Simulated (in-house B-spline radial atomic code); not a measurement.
# Bk¹²⁺: excited configurations

Wanted: excitation energies of Bk¹²⁺ as differences of total energies (ΔSCF).

Program: in-house B-spline radial atomic code version 1. Level of theory: Dirac-Hartree-Fock, average of configuration, Fermi nucleus, basis-set limit. These are calculated values, not measurements, unless marked.

**1. What is computed**

| Quantity | Value |
| --- | --- |
| element | berkelium (Z = 97) |
| charge | +12 |
| electrons | 85 |
| configuration | [Xe] 4f14 5d10 5f3 6s2 6p2 |
| Hamiltonian | Dirac-Coulomb |
| nucleus | Fermi, rms radius 5.815 fm |

Outer shells as boxes (Hund's rule):

[Xe] 4f14 5d10 5f3 6s2 6p2
```
[Xe] core
4f [↑↓][↑↓][↑↓][↑↓][↑↓][↑↓][↑↓]
5d [↑↓][↑↓][↑↓][↑↓][↑↓]
5f [↑ ][↑ ][↑ ][  ][  ][  ][  ]
6s [↑↓]
6p [↑ ][↑ ][  ]
```

The boxes draw the filling by Hund's rule, which heavy ions in jj coupling don't follow; these runs average over all states of the configuration.

Settings of the run:

```ini
Z = 97
electrons = 85.0
configuration = [Xe] 4f14 5d10 5f3 6s2 6p2
hamiltonian = dirac
method = hf
spin_polarised = False
nucleus = fermi
rms_radius = 5.815319278795736
mass_number = 247
atomic_mass = 247.070305889
speed_of_light = 137.035999084
```

The reference is known from an earlier run: -32145.610388 hartree in all. Up to eight levels, counted from the top:

```csv
orbital,occupation,energy (eV),<r> (bohr)
5p3/2,4,-467.55,0.6928
5d3/2,4,-347.27,0.7501
5d5/2,6,-334.43,0.7738
6s1/2,2,-241.32,1.187
6p1/2,0.666667,-214.66,1.258
5f5/2,1.28571,-204.88,0.9318
5f7/2,1.71429,-202.85,0.9443
6p3/2,1.33333,-193.34,1.384
```

**2. [Xe] 4f14 5d9 5f3 6s2 6p3**

The settings differ from step 1 so:

```diff
@@ -2,3 +2,3 @@
 electrons = 85.0
-configuration = [Xe] 4f14 5d10 5f3 6s2 6p2
+configuration = [Xe] 4f14 5d9 5f3 6s2 6p3
 hamiltonian = dirac
```

From the run's result record (rounded, not every field):

```text
{
  "status": "converged",
  "scf [iteration, energy, orbital gradient]": [
    [1, -32107.6700421, 2.17],
    [2, -32136.018047, 0.622],
    [3, -32140.2788517, 0.181],
    [4, -32140.6310802, 0.0653],
    [5, -32140.6706366, 0.0202],
    [6, -32140.6748187, 0.00595],
    [7, -32140.6751367, 0.000313],
    [8, -32140.6751372, 2.8e-05],
    [9, -32140.6751372, 8.86e-07]
  ],
  "energy [hartree]": {"total": -32140.6751372, "kinetic": 40511.9727611, "nuclear": -83354.1192691, "coulomb": 11203.9658127, "exact_exchange": -502.494441926},
  "breit [hartree]": {"gaunt": 51.06864, "retardation": -5.349963, "frequency_dependence": -1.301854},
  "qed [hartree]": {"self_energy": 42.83445, "uehling": -11.62551, "wichmann_kroll": 0.6553782},
  "recoil [hartree]": 0.03950895,
  "total_with_corrections [hartree]": -32064.35449,
  "orbitals [hartree, bohr; first row names the columns]": [
    ["name", "occ", "eps", "<r>"],
    ["1s1/2", 2.0, -4879.4855, 0.012602],
    ["2s1/2", 2.0, -944.11016, 0.052008],
    ["2p1/2", 2.0, -911.43718, 0.041831],
    ["2p3/2", 4.0, -727.64783, 0.052729],
    ["3s1/2", 2.0, -251.77023, 0.13564],
    ["3p1/2", 2.0, -236.87289, 0.12712],
    ["3p3/2", 4.0, -193.52809, 0.14656],
    ["3d3/2", 4.0, -170.3805, 0.12618],
    ["3d5/2", 6.0, -161.92677, 0.13183],
    ["4s1/2", 2.0, -73.846576, 0.29323],
    ["4p1/2", 2.0, -66.967009, 0.29084],
    ["4p3/2", 4.0, -55.209839, 0.32719],
    ["4d3/2", 4.0, -44.332795, 0.3223],
    ["4d5/2", 6.0, -42.19833, 0.33308],
    ["5s1/2", 2.0, -23.380347, 0.59946],
    ["5p1/2", 2.0, -20.458875, 0.61889],
    ["5p3/2", 4.0, -17.427319, 0.68986],
    ["4f5/2", 6.0, -27.863981, 0.31755],
    ["4f7/2", 8.0, -27.290688, 0.32272],
    ["5d3/2", 3.6, -13.023061, 0.74543],
    ["5d5/2", 5.4, -12.544491, 0.76839],
    ["5f5/2", 1.2857, -7.7201397, 0.9188],
    ["5f7/2", 1.7143, -7.6405895, 0.93084],
    ["6s1/2", 2.0, -9.0524811, 1.1787],
    ["6p1/2", 1.0, -8.0162117, 1.2456],
    ["6p3/2", 2.0, -7.2061595, 1.37]
  ],
  "sum_r [bohr^k]": {"-1": 859.5458, "1": 34.23193, "2": 25.73057},
  "energy_minus_base [hartree]": 4.93525086,
  "energy_minus_base_with_corrections [hartree]": 4.93950497
}
```

It took 2.4 s on 1 thread, shared host.

energy_minus_base is the energy less that of the reference run.

**3. Run with [Xe] 4f14 5d10 5f2 6s2 6p2 9d1**

The settings differ from step 2 so:

```diff
@@ -2,3 +2,3 @@
 electrons = 85.0
-configuration = [Xe] 4f14 5d9 5f3 6s2 6p3
+configuration = [Xe] 4f14 5d10 5f2 6s2 6p2 9d1
 hamiltonian = dirac
```

Results of the run:

```text
{
  "status": "converged",
  "scf [iteration, energy, orbital gradient]": [
    [1, -32107.2139053, 2.17],
    [2, -32135.7457518, 0.602],
    [3, -32139.5367431, 0.182],
    [4, -32139.858028, 0.0653],
    [5, -32139.8951401, 0.0188],
    [6, -32139.898878, 0.00565],
    [7, -32139.8991688, 0.000275],
    [8, -32139.8991691, 2.13e-05],
    [9, -32139.8991691, 6.23e-07]
  ],
  "energy [hartree]": {"total": -32139.8991691, "kinetic": 40510.5475814, "nuclear": -83318.6270883, "coulomb": 11171.4156992, "exact_exchange": -503.235361363},
  "breit [hartree]": {"gaunt": 51.07164, "retardation": -5.350469, "frequency_dependence": -1.301346},
  "qed [hartree]": {"self_energy": 42.8331, "uehling": -11.62527, "wichmann_kroll": 0.6553605},
  "recoil [hartree]": 0.03951053,
  "total_with_corrections [hartree]": -32063.5766364,
  "orbitals [hartree, bohr; first row names the columns]": [
    ["name", "occ", "eps", "<r>"],
    ["1s1/2", 2.0, -4879.842, 0.012602],
    ["2s1/2", 2.0, -944.46467, 0.052008],
    ["2p1/2", 2.0, -911.78855, 0.041832],
    ["2p3/2", 4.0, -728.00293, 0.05273],
    ["3s1/2", 2.0, -252.16056, 0.13564],
    ["3p1/2", 2.0, -237.25911, 0.12713],
    ["3p3/2", 4.0, -193.91858, 0.14657],
    ["3d3/2", 4.0, -170.76771, 0.12618],
    ["3d5/2", 6.0, -162.31566, 0.13183],
    ["4s1/2", 2.0, -74.243611, 0.29323],
    ["4p1/2", 2.0, -67.364044, 0.29084],
    ["4p3/2", 4.0, -55.605335, 0.32721],
    ["4d3/2", 4.0, -44.735531, 0.32194],
    ["4d5/2", 6.0, -42.601032, 0.33268],
    ["5s1/2", 2.0, -23.810132, 0.60006],
    ["5p1/2", 2.0, -20.901214, 0.61958],
    ["5p3/2", 4.0, -17.877316, 0.69023],
    ["4f5/2", 6.0, -28.259519, 0.31763],
    ["4f7/2", 8.0, -27.686237, 0.32279],
    ["5d3/2", 4.0, -13.42667, 0.74534],
    ["5d5/2", 6.0, -12.948254, 0.7684],
    ["5f5/2", 0.85714, -8.161401, 0.91417],
    ["5f7/2", 1.1429, -8.0832397, 0.92595],
    ["6s1/2", 2.0, -9.4049762, 1.171],
    ["6p1/2", 0.66667, -8.4017336, 1.2364],
    ["6p3/2", 1.3333, -7.5787603, 1.3571],
    ["9d3/2", 0.4, -1.739406, 5.4282],
    ["9d5/2", 0.6, -1.7210042, 5.488]
  ],
  "sum_r [bohr^k]": {"-1": 859.1799, "1": 38.15393, "2": 56.56789},
  "energy_minus_base [hartree]": 5.71121896,
  "energy_minus_base_with_corrections [hartree]": 5.71735862
}
```

Wall time 2.8 s (1 thread, shared host).

**4. [Xe] 4f14 5d10 5f2 6s2 6p2 8s1**

The settings differ from step 3 so:

```diff
@@ -2,3 +2,3 @@
 electrons = 85.0
-configuration = [Xe] 4f14 5d10 5f2 6s2 6p2 9d1
+configuration = [Xe] 4f14 5d10 5f2 6s2 6p2 8s1
 hamiltonian = dirac
```

Results of the run:

```text
{
  "status": "converged",
  "scf [iteration, energy, orbital gradient]": [
    [1, -32108.6960359, 2.17],
    [2, -32137.2387847, 0.598],
    [3, -32140.9377414, 0.183],
    [4, -32141.2529977, 0.0667],
    [5, -32141.2898573, 0.0183],
    [6, -32141.2934937, 0.00554],
    [7, -32141.293767, 0.000184],
    [8, -32141.2937672, 1.39e-05],
    [9, -32141.2937672, 4.78e-07]
  ],
  "energy [hartree]": {"total": -32141.2937672, "kinetic": 40512.5153772, "nuclear": -83333.8674764, "coulomb": 11183.3262989, "exact_exchange": -503.267966802},
  "breit [hartree]": {"gaunt": 51.07308, "retardation": -5.350613, "frequency_dependence": -1.301286},
  "qed [hartree]": {"self_energy": 42.83548, "uehling": -11.62594, "wichmann_kroll": 0.655396},
  "recoil [hartree]": 0.03951264,
  "total_with_corrections [hartree]": -32064.9681437,
  "orbitals [hartree, bohr; first row names the columns]": [
    ["name", "occ", "eps", "<r>"],
    ["1s1/2", 2.0, -4879.6934, 0.012602],
    ["2s1/2", 2.0, -944.32044, 0.052008],
    ["2p1/2", 2.0, -911.64296, 0.041832],
    ["2p3/2", 4.0, -727.85795, 0.052731],
    ["3s1/2", 2.0, -252.01776, 0.13564],
    ["3p1/2", 2.0, -237.11533, 0.12713],
    ["3p3/2", 4.0, -193.7749, 0.14657],
    ["3d3/2", 4.0, -170.62373, 0.12618],
    ["3d5/2", 6.0, -162.17171, 0.13183],
    ["4s1/2", 2.0, -74.102182, 0.29322],
    ["4p1/2", 2.0, -67.221338, 0.29084],
    ["4p3/2", 4.0, -55.462983, 0.32721],
    ["4d3/2", 4.0, -44.592718, 0.32195],
    ["4d5/2", 6.0, -42.458307, 0.33269],
    ["5s1/2", 2.0, -23.672244, 0.60005],
    ["5p1/2", 2.0, -20.761633, 0.61966],
    ["5p3/2", 4.0, -17.73883, 0.69036],
    ["4f5/2", 6.0, -28.116751, 0.31764],
    ["4f7/2", 8.0, -27.543502, 0.3228],
    ["5d3/2", 4.0, -13.288507, 0.74556],
    ["5d5/2", 6.0, -12.810436, 0.76866],
    ["5f5/2", 0.85714, -8.0255711, 0.91497],
    ["5f7/2", 1.1429, -7.9476019, 0.92679],
    ["6s1/2", 2.0, -9.2775426, 1.1712],
    ["6p1/2", 0.66667, -8.2721375, 1.2378],
    ["6p3/2", 1.3333, -7.451951, 1.3591],
    ["8s1/2", 1.0, -3.1232448, 3.1692]
  ],
  "sum_r [bohr^k]": {"-1": 859.337, "1": 35.86803, "2": 34.43248},
  "energy_minus_base [hartree]": 4.31662085,
  "energy_minus_base_with_corrections [hartree]": 4.32585127
}
```

It took 2.5 s on 1 thread, shared host.

**5. [Xe] 4f14 5d10 5f2 6s2 6p2 6f1**

The settings differ from step 4 so:

```diff
@@ -2,3 +2,3 @@
 electrons = 85.0
-configuration = [Xe] 4f14 5d10 5f2 6s2 6p2 8s1
+configuration = [Xe] 4f14 5d10 5f2 6s2 6p2 6f1
 hamiltonian = dirac
```

Results of the run:

```text
{
  "status": "converged",
  "scf [iteration, energy, orbital gradient]": [
    [1, -32109.6457585, 2.17],
    [2, -32138.0545684, 0.6],
    [3, -32141.8329732, 0.183],
    [4, -32142.1522114, 0.0662],
    [5, -32142.1914307, 0.018],
    [6, -32142.1947871, 0.00535],
    [7, -32142.1950315, 0.000211],
    [8, -32142.1950318, 1.96e-05],
    [9, -32142.1950318, 7.74e-07]
  ],
  "energy [hartree]": {"total": -32142.1950318, "kinetic": 40512.6414968, "nuclear": -83350.3025476, "coulomb": 11198.7906632, "exact_exchange": -503.324644143},
  "breit [hartree]": {"gaunt": 51.07032, "retardation": -5.350302, "frequency_dependence": -1.301292},
  "qed [hartree]": {"self_energy": 42.83259, "uehling": -11.62516, "wichmann_kroll": 0.6553548},
  "recoil [hartree]": 0.0395139,
  "total_with_corrections [hartree]": -32065.8740099,
  "orbitals [hartree, bohr; first row names the columns]": [
    ["name", "occ", "eps", "<r>"],
    ["1s1/2", 2.0, -4879.5137, 0.012602],
    ["2s1/2", 2.0, -944.13186, 0.052008],
    ["2p1/2", 2.0, -911.45687, 0.041831],
    ["2p3/2", 4.0, -727.66999, 0.05273],
    ["3s1/2", 2.0, -251.82322, 0.13564],
    ["3p1/2", 2.0, -236.92214, 0.12713],
    ["3p3/2", 4.0, -193.5817, 0.14657],
    ["3d3/2", 4.0, -170.43117, 0.12618],
    ["3d5/2", 6.0, -161.979, 0.13183],
    ["4s1/2", 2.0, -73.911498, 0.29324],
    ["4p1/2", 2.0, -67.032016, 0.29085],
    ["4p3/2", 4.0, -55.274828, 0.32723],
    ["4d3/2", 4.0, -44.404914, 0.32197],
    ["4d5/2", 6.0, -42.270793, 0.33272],
    ["5s1/2", 2.0, -23.491103, 0.6003],
    ["5p1/2", 2.0, -20.583856, 0.61987],
    ["5p3/2", 4.0, -17.563871, 0.69064],
    ["4f5/2", 6.0, -27.929327, 0.31767],
    ["4f7/2", 8.0, -27.356244, 0.32284],
    ["5d3/2", 4.0, -13.117247, 0.746],
    ["5d5/2", 6.0, -12.639921, 0.76915],
    ["5f5/2", 0.85714, -7.86435, 0.90657],
    ["5f7/2", 1.1429, -7.786727, 0.91813],
    ["6s1/2", 2.0, -9.1174285, 1.1746],
    ["6p1/2", 0.66667, -8.119236, 1.2416],
    ["6p3/2", 1.3333, -7.3063276, 1.3645],
    ["6f5/2", 0.42857, -4.0406622, 2.0323],
    ["6f7/2", 0.57143, -4.018271, 2.0472]
  ],
  "sum_r [bohr^k]": {"-1": 859.5064, "1": 34.74656, "2": 27.95099},
  "energy_minus_base [hartree]": 3.41535623,
  "energy_minus_base_with_corrections [hartree]": 3.41998513
}
```

Run time: 2.7 s. Hardware: 1 thread, shared host.

**6. Configuration [Xe] 4f14 5d10 5f2 6s2 6p2 6g1**

The settings differ from step 5 so:

```diff
@@ -2,3 +2,3 @@
 electrons = 85.0
-configuration = [Xe] 4f14 5d10 5f2 6s2 6p2 6f1
+configuration = [Xe] 4f14 5d10 5f2 6s2 6p2 6g1
 hamiltonian = dirac
```

Results of the run:

```text
{
  "status": "converged",
  "scf [iteration, energy, orbital gradient]": [
    [1, -32107.9985151, 2.17],
    [2, -32136.7794597, 0.604],
    [3, -32140.453134, 0.186],
    [4, -32140.7764866, 0.0673],
    [5, -32140.8152922, 0.0195],
    [6, -32140.8192752, 0.00567],
    [7, -32140.8195676, 0.000331],
    [8, -32140.819568, 2.39e-05],
    [9, -32140.819568, 7.69e-07]
  ],
  "energy [hartree]": {"total": -32140.819568, "kinetic": 40511.3564348, "nuclear": -83337.9869554, "coulomb": 11189.0824881, "exact_exchange": -503.271535503},
  "breit [hartree]": {"gaunt": 51.0699, "retardation": -5.350206, "frequency_dependence": -1.301326},
  "qed [hartree]": {"self_energy": 42.83288, "uehling": -11.62522, "wichmann_kroll": 0.6553581},
  "recoil [hartree]": 0.03951261,
  "total_with_corrections [hartree]": -32064.4986761,
  "orbitals [hartree, bohr; first row names the columns]": [
    ["name", "occ", "eps", "<r>"],
    ["1s1/2", 2.0, -4879.6418, 0.012602],
    ["2s1/2", 2.0, -944.26213, 0.052008],
    ["2p1/2", 2.0, -911.58664, 0.041831],
    ["2p3/2", 4.0, -727.8003, 0.05273],
    ["3s1/2", 2.0, -251.95262, 0.13564],
    ["3p1/2", 2.0, -237.05171, 0.12713],
    ["3p3/2", 4.0, -193.71007, 0.14657],
    ["3d3/2", 4.0, -170.56036, 0.12617],
    ["3d5/2", 6.0, -162.10796, 0.13183],
    ["4s1/2", 2.0, -74.028489, 0.29322],
    ["4p1/2", 2.0, -67.149135, 0.29083],
    ["4p3/2", 4.0, -55.389436, 0.3272],
    ["4d3/2", 4.0, -44.519963, 0.32193],
    ["4d5/2", 6.0, -42.38517, 0.33267],
    ["5s1/2", 2.0, -23.592229, 0.60019],
    ["5p1/2", 2.0, -20.684217, 0.61976],
    ["5p3/2", 4.0, -17.662614, 0.69055],
    ["4f5/2", 6.0, -28.044885, 0.31761],
    ["4f7/2", 8.0, -27.471464, 0.32278],
    ["5d3/2", 4.0, -13.215264, 0.74598],
    ["5d5/2", 6.0, -12.737759, 0.76915],
    ["5f5/2", 0.85714, -7.9597072, 0.91665],
    ["5f7/2", 1.1429, -7.8821197, 0.92853],
    ["6s1/2", 2.0, -9.214545, 1.1737],
    ["6p1/2", 0.66667, -8.2151371, 1.24],
    ["6p3/2", 1.3333, -7.399211, 1.3617],
    ["6g7/2", 0.44444, -2.650165, 2.7833],
    ["6g9/2", 0.55556, -2.6502543, 2.7852]
  ],
  "sum_r [bohr^k]": {"-1": 859.3794, "1": 35.50182, "2": 32.39169},
  "energy_minus_base [hartree]": 4.79082,
  "energy_minus_base_with_corrections [hartree]": 4.79531886
}
```

It took 3.1 s on 1 thread, shared host.

**7. The excitation energies**

| net move | configuration | energy above the reference (eV) | with Breit, QED, recoil (eV) | largest <r> (bohr) |
| --- | --- | --- | --- | --- |
| 5f → 6f | [Xe] 4f14 5d10 5f2 6s2 6p2 6f1 | 92.937 | 93.063 | 2.05 |
| 5f → 8s | [Xe] 4f14 5d10 5f2 6s2 6p2 8s1 | 117.46 | 117.71 | 3.17 |
| 5f → 6g | [Xe] 4f14 5d10 5f2 6s2 6p2 6g1 | 130.36 | 130.49 | 2.79 |
| 5d → 6p | [Xe] 4f14 5d9 5f3 6s2 6p3 | 134.30 | 134.41 | 1.37 |
| 5f → 9d | [Xe] 4f14 5d10 5f2 6s2 6p2 9d1 | 155.41 | 155.58 | 5.49 |

Quantum defects of the promoted electron, δ = n − ζ/√(−2ε) with ζ = 13 and ε its orbital energy in hartree:

| promotion | δ |
| --- | --- |
| 5f → 8s | 2.799 |
| 5f → 9d | 2.008 |

**Reading.** At the bottom stands 5f → 6f (92.937 eV), at the top 5f → 9d (155.41 eV). Of those tabulated, the defect is largest for 8s (2.80) and least for 9d (2.01): low angular momentum penetrates the core, high angular momentum stays outside it. Two partly filled shells share a symmetry and can mix in the average, which may lower the energy, for: 5f → 6f. These are averages over configurations, without correlation, not spectroscopic levels.
